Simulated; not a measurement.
# ZrOs (Pm-3m): relaxation of cell and ions, by script, part 2 of 2

The task is a relaxation of cell and ions, for ZrOs (Pm-3m), with the program, driven from Python.

**7. Again, from the shell**

The engine's input of that run, saved to a file, gives the whole log.

input.yaml

```yaml
crystal:
  lattice: { a: 3.263, b: 3.263, c: 3.263, alpha: 90.0, beta: 90.0, gamma: 90.0 }
  atoms:
    - { symbol: Zr, position: [0.5, 0.5, 0.5] }
    - { symbol: Os, position: [0.0, 0.0, 0.0] }
kpoints:
  mp_grid: { grid: [6, 6, 6] }
hamiltonian:
  xc: lda
scf:
  mixing: { algorithm: anderson, preconditioner: kerker }
  occupations: { method: fermi_dirac, width: 0.2 }
relax:
  cell: { fix: ["c/a", angles] }
output:
  write_density: true
  dos: { de: 0.1, method: tetrahedron, nscf_kmesh: { kspacing: 0.2 } }
  eigenvalues: true
```

Launch:

```sh
$ dft run input.yaml --threads 1 --pin off --max-ram 3072MiB --backend cpu --events-out ev --progress --plain --runs-dir out
```

What it wrote:

```text
Warning: crystal.symmetry: narrowed to the stabiliser of the fixed cell quantities (relax.cell.fix) — unitary ops 48 → 16. The narrowing is safe, since a smaller group never makes results wrong: the run goes on under it, on as many k-points as the starting group would need, or more. Excluded: 32 operations that would move a fixed cell quantity at a test strain (relax.cell.fix fixes alpha, beta, gamma, c/a). The cell can leave their symmetry as it relaxes.
Warning: RAYON_NUM_THREADS=1 ignored (pool sized by the plan → 1); use --threads N
The last accepted step is kept in <dir> (removed where the run ends without a failure and the disk answers)
band count auto-derived: 19 (N_el = 28.0; filled up to band 14; 18 by the electrons, moments and atoms)
Engine: dft, aarch64-unknown-linux-gnu
Pseudopotentials: kind: paw
Pseudopotential: Zr, paw, valence charge 12, recommended cutoff 420 eV (normal), Zr.paw
Pseudopotential: Os, paw, valence charge 16, recommended cutoff 420 eV (normal), Os.paw
Functional definition: SPW92
  exchange = slater_x
  correlation = pw_c
Crystal: 2 atoms, lattice volume = 34.742 Å³
Basis set: ecut = 420 eV, 691 PW (Γ)
Bands: 19, of which v1, the nominal top of the filled ones, is band 14 counted from 1 (13 counted from 0)
Symmetry: 16 space group operations
k-points: 40 of 216
Non-local potential: Zr, projectors of the file, l = 0: 3, l = 1: 2, l = 2: 2, l = 3: 2
Non-local potential: Os, projectors of the file, l = 0: 3, l = 1: 2, l = 2: 2, l = 3: 1
PAW form: soft (Blöchl's): semilocal exchange-correlation on the pseudo side does not see the compensation charge
PAW frozen core: Zr, regenerated for the run's functional, and the local potential with it (the file was generated under x = pbe(κ = 0.804, μ = 0.2195149727645171), c = pbe(β = 0.06672455060314922))
PAW frozen core: Os, regenerated for the run's functional, and the local potential with it (the file was generated under x = pbe(κ = 0.804, μ = 0.2195149727645171), c = pbe(β = 0.06672455060314922))
PAW one-centre angular grid: Zr, 590 points (default); XC on 64 Gauss nodes
PAW one-centre angular grid: Os, 590 points (default); XC on 64 Gauss nodes
Initial density: superposition of atomic densities (neutral atoms: chi_scale 0, normalization atom), corrected by the library's trained network
Initial wavefunctions: pseudopotential atomic-orbital guess
Functional: x = slater, c = lda
SCF iter   1: F=—  HF=-15196.995275 eV  |F-HF|=—  |Δ(HF+E_count)|=         —  Δρ=6.41e-3  dr2=1.01e-2  ethr=1.77e-3  ⟨swp⟩=4.3  Hψ=2973  notcnv=0
SCF iter   2: F=—  HF=-15196.994490 eV  |F-HF|=—  |Δ(HF+E_count)|=   7.85e-4  Δρ=3.13e-3  dr2=1.77e-3  ethr=3.61e-5  ⟨swp⟩=1.4  Hψ=1136  notcnv=0  κ⁻¹=1.0e0(r=1)
SCF iter   3: F=—  HF=-15196.994302 eV  |F-HF|=—  |Δ(HF+E_count)|=   1.88e-4  Δρ=1.88e-3  dr2=5.45e-4  ethr=6.32e-6  ⟨swp⟩=1.1  Hψ=765  notcnv=0  κ⁻¹=6.3e-2(r=2)
SCF iter   4: F=—  HF=-15196.994217 eV  |F-HF|=—  |Δ(HF+E_count)|=   8.51e-5  Δρ=2.80e-4  dr2=1.17e-5  ethr=1.95e-6  ⟨swp⟩=2.1  Hψ=1198  notcnv=0  κ⁻¹=8.4e-5(r=3)
SCF iter   5: F=—  HF=-15196.994211 eV  |F-HF|=—  |Δ(HF+E_count)|=   5.92e-6  Δρ=2.97e-5  dr2=6.23e-8  ethr=3.57e-10  ⟨swp⟩=3.3  Hψ=3373  notcnv=0  κ⁻¹=3.9e-6(r=4)
SCF iter   6: F=-15196.994211 eV  HF=-15196.994211 eV  |F-HF|=3.13e-8  |Δ(HF+E_count)|=   1.58e-7  Δρ=1.44e-5  dr2=2.45e-8  ethr=2.22e-10  ⟨swp⟩=3.5  Hψ=2127  notcnv=0
SCF 1 converged in 6 iterations: F = -15196.994211 eV  dr2 = 2.45e-8
relax step   1: F+E_penalty+E_count = -15196.99421084 eV  Δ(F+E_penalty+E_count) = +0.000e0 eV  max|allowed force component| = 1.104e-29 eV/Å  Δτ_max = 0.0000 Å  P = -7.101 GPa  Ω = 34.742 Å³  fix = [alpha, beta, gamma, c/a]  (6 SCF iters, dr2 threshold 1.00e-7 eV, accepted)
Crystal: 2 atoms, lattice volume = 30.368 Å³
Basis set: ecut = 420 eV, 619 PW (Γ)
Initial density: handed on by an earlier stage of this run
Initial wavefunctions: those handed on with the density
iter 1 solved again at ethr=4.97e-4 eV; its pass at ethr=3.10e-3 eV (dr2=1.39e-1 eV) is discarded
SCF iter   1: F=—  HF=-15196.774553 eV  |F-HF|=—  |Δ(HF+E_count)|=         —  Δρ=1.59e-2  dr2=1.40e-1  ethr=4.97e-4  ⟨swp⟩=1.0  Hψ=4038  notcnv=0
SCF iter   2: F=—  HF=-15196.751704 eV  |F-HF|=—  |Δ(HF+E_count)|=   2.28e-2  Δρ=3.11e-3  dr2=1.34e-3  ethr=4.97e-4  ⟨swp⟩=1.9  Hψ=854  notcnv=0  κ⁻¹=1.0e0(r=1)
SCF iter   3: F=—  HF=-15196.751867 eV  |F-HF|=—  |Δ(HF+E_count)|=   1.64e-4  Δρ=1.66e-3  dr2=3.88e-4  ethr=4.79e-6  ⟨swp⟩=2.2  Hψ=1107  notcnv=0  κ⁻¹=2.0e-3(r=2)
SCF iter   4: F=—  HF=-15196.751921 eV  |F-HF|=—  |Δ(HF+E_count)|=   5.36e-5  Δρ=1.78e-4  dr2=6.63e-6  ethr=1.39e-6  ⟨swp⟩=2.0  Hψ=1239  notcnv=0  κ⁻¹=2.3e-6(r=3)
SCF iter   5: F=—  HF=-15196.751920 eV  |F-HF|=—  |Δ(HF+E_count)|=   9.17e-7  Δρ=7.27e-5  dr2=1.71e-6  ethr=2.37e-8  ⟨swp⟩=2.0  Hψ=1228  notcnv=0  κ⁻¹=1.2e-6(r=4)
SCF iter   6: F=-15196.751920 eV  HF=-15196.751920 eV  |F-HF|=7.99e-9  |Δ(HF+E_count)|=   7.81e-8  Δρ=1.29e-5  dr2=1.22e-8  ethr=7.14e-10  ⟨swp⟩=2.4  Hψ=2847  notcnv=0
SCF 2 converged in 6 iterations: F = -15196.751920 eV  dr2 = 1.22e-8
relax step   2: F+E_penalty+E_count = -15196.75192025 eV  Δ(F+E_penalty+E_count) = +2.423e-1 eV  max|allowed force component| = 1.440e-29 eV/Å  Δτ_max = 0.0000 Å  P = +28.942 GPa  Ω = 30.368 Å³  energy of the carried Pulay correction = +1.197e-3 eV  fix = [alpha, beta, gamma, c/a]  (6 SCF iters, dr2 threshold 2.00e-7 eV, rejected (line search))
Crystal: 2 atoms, lattice volume = 33.783 Å³
iter 1 solved again at ethr=4.75e-4 eV; its pass at ethr=3.10e-3 eV (dr2=1.33e-1 eV) is discarded
SCF iter   1: F=—  HF=-15197.038533 eV  |F-HF|=—  |Δ(HF+E_count)|=         —  Δρ=1.42e-2  dr2=1.33e-1  ethr=4.75e-4  ⟨swp⟩=1.0  Hψ=3977  notcnv=0
SCF iter   2: F=—  HF=-15197.019850 eV  |F-HF|=—  |Δ(HF+E_count)|=   1.87e-2  Δρ=3.65e-3  dr2=4.34e-3  ethr=4.75e-4  ⟨swp⟩=1.9  Hψ=862  notcnv=0  κ⁻¹=1.0e0(r=1)
SCF iter   3: F=—  HF=-15197.019517 eV  |F-HF|=—  |Δ(HF+E_count)|=   3.33e-4  Δρ=1.50e-3  dr2=4.14e-4  ethr=1.55e-5  ⟨swp⟩=2.1  Hψ=970  notcnv=0  κ⁻¹=2.4e-3(r=2)
SCF iter   4: F=—  HF=-15197.019509 eV  |F-HF|=—  |Δ(HF+E_count)|=   8.13e-6  Δρ=1.71e-4  dr2=3.60e-6  ethr=1.48e-6  ⟨swp⟩=2.0  Hψ=1243  notcnv=0  κ⁻¹=2.6e-6(r=3)
SCF iter   5: F=—  HF=-15197.019511 eV  |F-HF|=—  |Δ(HF+E_count)|=   2.67e-6  Δρ=5.82e-5  dr2=7.31e-7  ethr=1.29e-8  ⟨swp⟩=2.0  Hψ=1296  notcnv=0  κ⁻¹=1.4e-6(r=4)
SCF iter   6: F=—  HF=-15197.019506 eV  |F-HF|=—  |Δ(HF+E_count)|=   5.29e-6  Δρ=1.36e-5  dr2=1.89e-8  ethr=2.61e-9  ⟨swp⟩=2.2  Hψ=1058  notcnv=0  κ⁻¹=2.2e-8(r=5)
SCF iter   7: F=—  HF=-15197.019506 eV  |F-HF|=—  |Δ(HF+E_count)|=   1.01e-8  Δρ=2.07e-6  dr2=1.30e-9  ethr=6.75e-11  ⟨swp⟩=2.0  Hψ=1293  notcnv=0  κ⁻¹=2.6e-10(r=6)
SCF iter   8: F=—  HF=-15197.019506 eV  |F-HF|=—  |Δ(HF+E_count)|=  3.49e-10  Δρ=6.50e-7  dr2=3.67e-11  ethr=4.63e-12  ⟨swp⟩=1.3  Hψ=776  notcnv=0  κ⁻¹=4.7e-11(r=7)
SCF iter   9: F=-15197.019506 eV  HF=-15197.019506 eV  |F-HF|=7.28e-12  |Δ(HF+E_count)|=  6.18e-11  Δρ=1.53e-7  dr2=4.48e-12  ethr=1.00e-12  ⟨swp⟩=5.1  Hψ=3222  notcnv=0
SCF 3 converged in 9 iterations: F = -15197.019506 eV  dr2 = 4.48e-12
relax step   3: F+E_penalty+E_count = -15197.01950617 eV  Δ(F+E_penalty+E_count) = -2.530e-2 eV  max|allowed force component| = 1.814e-29 eV/Å  Δτ_max = 0.0000 Å  P = -1.128 GPa  Ω = 33.783 Å³  energy of the carried Pulay correction = +2.492e-4 eV  fix = [alpha, beta, gamma, c/a]  (9 SCF iters, accepted)
Crystal: 2 atoms, lattice volume = 33.619 Å³
iter 1 solved again at ethr=9.14e-7 eV; its pass at ethr=3.10e-3 eV (dr2=2.56e-4 eV) is discarded
SCF iter   1: F=—  HF=-15197.020183 eV  |F-HF|=—  |Δ(HF+E_count)|=         —  Δρ=6.61e-4  dr2=2.82e-4  ethr=9.14e-7  ⟨swp⟩=2.1  Hψ=3326  notcnv=0
SCF iter   2: F=—  HF=-15197.020146 eV  |F-HF|=—  |Δ(HF+E_count)|=   3.74e-5  Δρ=1.58e-4  dr2=8.10e-6  ethr=9.14e-7  ⟨swp⟩=2.1  Hψ=896  notcnv=0  κ⁻¹=1.0e0(r=1)
SCF iter   3: F=—  HF=-15197.020137 eV  |F-HF|=—  |Δ(HF+E_count)|=   8.76e-6  Δρ=6.50e-5  dr2=6.63e-7  ethr=2.89e-8  ⟨swp⟩=2.1  Hψ=1001  notcnv=0  κ⁻¹=2.0e-3(r=2)
SCF iter   4: F=-15197.020137 eV  HF=-15197.020137 eV  |F-HF|=4.33e-9  |Δ(HF+E_count)|=   6.37e-8  Δρ=6.36e-6  dr2=5.22e-9  ethr=7.14e-10  ⟨swp⟩=4.8  Hψ=2925  notcnv=0
SCF 4 converged in 4 iterations: F = -15197.020137 eV  dr2 = 5.22e-9
relax step   4: F+E_penalty+E_count = -15197.02013687 eV  Δ(F+E_penalty+E_count) = -6.307e-4 eV  max|allowed force component| = 7.889e-30 eV/Å  Δτ_max = 0.0000 Å  P = -0.013 GPa  Ω = 33.619 Å³  energy of the carried Pulay correction = +2.926e-4 eV  fix = [alpha, beta, gamma, c/a]  (4 SCF iters, dr2 threshold 2.00e-7 eV, accepted)
Initial wavefunctions: pseudopotential atomic-orbital guess (no wavefunctions were taken with the density)
iter 1 solved again at ethr=4.23e-9 eV; its pass at ethr=3.10e-3 eV (dr2=1.18e-6 eV) is discarded
SCF iter   1: F=—  HF=-15197.019819 eV  |F-HF|=—  |Δ(HF+E_count)|=         —  Δρ=5.70e-5  dr2=1.49e-7  ethr=4.23e-9  ⟨swp⟩=3.2  Hψ=5400  notcnv=0
SCF iter   2: F=—  HF=-15197.019819 eV  |F-HF|=—  |Δ(HF+E_count)|=   1.10e-8  Δρ=3.03e-5  dr2=4.15e-8  ethr=5.32e-10  ⟨swp⟩=1.0  Hψ=760  notcnv=0  κ⁻¹=1.0e0(r=1)
SCF iter   3: F=—  HF=-15197.019819 eV  |F-HF|=—  |Δ(HF+E_count)|=   5.84e-9  Δρ=4.63e-6  dr2=1.42e-9  ethr=1.48e-10  ⟨swp⟩=2.0  Hψ=800  notcnv=0  κ⁻¹=2.8e-2(r=2)
SCF iter   4: F=—  HF=-15197.019819 eV  |F-HF|=—  |Δ(HF+E_count)|=  3.47e-10  Δρ=8.47e-7  dr2=1.16e-10  ethr=5.08e-12  ⟨swp⟩=2.8  Hψ=1224  notcnv=0  κ⁻¹=2.0e-4(r=3)
SCF iter   5: F=-15197.019819 eV  HF=-15197.019819 eV  |F-HF|=3.64e-12  |Δ(HF+E_count)|=  1.64e-11  Δρ=2.09e-7  dr2=3.91e-12  ethr=1.00e-12  ⟨swp⟩=5.0  Hψ=3214  notcnv=0
SCF 5 converged in 5 iterations: F = -15197.019819 eV  dr2 = 3.91e-12
relax step   5: F+E_penalty+E_count = -15197.01981950 eV  Δ(F+E_penalty+E_count) = +3.174e-4 eV  max|allowed force component| = 3.155e-29 eV/Å  Δτ_max = 0.0000 Å  P = -0.011 GPa  Ω = 33.619 Å³  fix = [alpha, beta, gamma, c/a]  stress off target by 1.08e-2 GPa on what of the cell is left free  SCF on the basis re-selected at this cell (its energy is not comparable with the rows above)  (5 SCF iters)
basis re-selected at this cell: Δ(F+E_penalty+E_count) = +3.174e-4 eV, ΔP = +0.002 GPa vs the last step (what re-selecting the basis moved, of the pressure what is left beyond the Pulay correction that the steps carried, after the strain that the cell walked since its last selection, with what the two solves' SCF thresholds leave and, on support functions, any second-order correction that the steps lacked; it is no measure of the basis error at this ecutwfc). This SCF's stress stands 1.08e-2 GPa from its target on what of the cell is left free (relax.cell.stress_tol is 5.00e-2 GPa) and its largest allowed force component is 3.16e-29 eV/Å (relax.f_tol is 1.00e-2 eV/Å): within both
NSCF: frozen V_eff on 126 k-points
SCF converged after 5 iterations
Stability not checked: this state was not tested for a lower state beside it, because the mixer in use, unlike msr1, does not test its closes by its own steps (another_mixer; see scf.mixing.algorithm and scf.lower_state_search)
Free energy (F): -15197.019819 eV
Harris-Foulkes:  -15197.019819 eV  (|F-HF|=3.64e-12)
Internal energy: -15196.893050 eV  (E = F + TS)
E sigma→0 (E₀):  -15196.956435 eV
Entropy (-TS):   -0.126770 eV (-63.385 meV/atom)
Fermi energy:    20.410845 eV
--- Per-component energies (eV) ---
  E_band       = -170.073046
  E_kinetic    = 902.087319
  E_local      = -1505.912596  (includes V_loc(G=0)·N_el)
  E_nonlocal   = 88.487794
  E_hartree    = 561.007401
  E_xc         = -427.710396
  E_vxc        = -477.297275  (∫ρ·V_xc dr)
  E_paw        = -11596.854733  (= ΣΔE_a)
  E_vpaw       = -299.453000  (= ΣTr[D̂ρ^β])
  E_aug_tail   = -0.000058  (compensation charges beyond the density's cutoff)
  E_ewald      = -3218.730916
  E_core_change = 0.733135  (= ΣΔE_core)
  E_smearing   = -0.126770  (= −TS)
  E_closure    = 0.000000  (closes the sum)
  Σ components = -15197.019819   (vs F -15197.019819, Δ=0.00e0)
--- Forces (eV/Å), atoms counted from 1 ---
  atom   1  Zr    -0.00000000     0.00000000    -0.00000000
  atom   2  Os     0.00000000     0.00000000    -0.00000000
  max |Σ_I F_I| component: 6.31e-29 eV/Å
--- Stress (GPa, compression-positive) ---
       -0.010810      -0.000000      -0.000000
       -0.000000      -0.010827      -0.000000
       -0.000000      -0.000000      -0.010810
  P = ⅓ Tr σ = -0.0108 GPa (-0.108 kbar)
--- Band table (eV; the first three rows and the last of 40) ---
  k-point 0: bands = ["-65.6702", "-28.1726", "-25.0392", "-25.0392", "-25.0392", "-6.0774", "-6.0774", "-6.0774", "12.2141", "14.8755", "14.8755", "18.6564", "18.6564", "18.6564", "22.5071", "22.5071", "25.7485", "25.7485", "25.7485"]
  k-point 1: bands = ["-65.6696", "-28.1688", "-25.0509", "-25.0366", "-25.0366", "-6.2339", "-6.0742", "-6.0742", "12.8359", "15.1631", "15.3688", "18.5963", "18.5963", "18.8474", "21.7263", "22.7520", "23.9574", "23.9574", "25.2782"]
  k-point 2: bands = ["-65.6682", "-28.1617", "-25.0735", "-25.0314", "-25.0314", "-6.5341", "-6.0677", "-6.0677", "14.4020", "15.9452", "16.3864", "18.5556", "18.5556", "19.3063", "20.1107", "22.0568", "22.0568", "22.4235", "24.3106"]
  k-point 39: bands = ["-65.6621", "-28.0316", "-25.1126", "-25.1126", "-25.1126", "-6.5369", "-6.5369", "-6.5369", "17.3885", "17.3885", "17.3885", "18.1166", "18.1166", "18.1166", "20.9096", "20.9096", "24.3433", "25.7840", "25.7840"]
--- Relaxed structure (4 steps of the walk, 3 accepted, 1 SCFs on fresh bases) ---
  F+E_penalty+E_count = -15197.01981950 eV   max|allowed force component| = 3.155e-29 eV/Å   (the final SCF, on the basis selected at the relaxed cell)
  cell:  # Å, volume = 33.6191 Å³
    - [3.2274686611565957, 1.1054635753846924e-23, -9.44787213887343e-35]
    - [1.9762546931632667e-16, 3.2274690222284006, -1.1054635753420479e-23]
    - [1.976254582616909e-16, 1.9762546931632667e-16, 3.2274686611565957]
  atoms:
    - { symbol: Zr, position: [0.4999999999999999, 0.5000000000000001, 0.5] }
    - { symbol: Os, position: [-1.363199509632359e-58, 1.7590311093700435e-42, 4.672426384264177e-43] }
```

Run time: 10 s. Hardware: 1 thread of Arm Neoverse V1, shared host; peak memory 0.3 GiB.

Script and command line differ by 0.000 meV in the energy.

**8. Summary of results**

The summary covers parts 1 to 2. Changes of volume or cell count from the first structure of part 1.

| quantity | value |
| --- | --- |
| free energy | -15197.0198 eV (-7598.5099 eV/atom) |
| moves of the relaxation | 2 |
| energy gained (ahead of the last change of basis) | 13.0 meV/atom |
| last largest force component | 0.0000 eV/Å |
| relaxed conventional cell | a = 3.227 Å, b = 3.227 Å, c = 3.227 Å, α = 90.00°, β = 90.00°, γ = 90.00° |
| space group at the end | Pm-3m |

What this shows: Over 2 moves the cell shrank by 3.2 % in volume, and the space group stayed Pm-3m. Spin is left out of this run. Forces vanish by symmetry, so the ions can't move, and the end may be a saddle. For a metal this k-point mesh is coarse: on a finer one energies can move by several to tens of meV an atom and pressures by half a GPa or more, differences at one mesh by less. The zero of the levels is a convention of the potentials, so an absolute Fermi energy is no work function. Energies along a relaxation are free energies. Rows at an unchanged volume are solved on a plane-wave basis chosen afresh for that cell, so the energy jumps there and such rows are no steps of the walk. A Fermi-Dirac width this large means warm electrons, whose thermal share enters the free energy. Spin-orbit coupling, which matters for elements this heavy, is left out. Densities and potentials on the grid are those of the valence electrons, and inside the cores they hang on the potentials used. The computed bands are complete only to about 3.4 eV above the Fermi level; beyond that the density of states is undercounted.
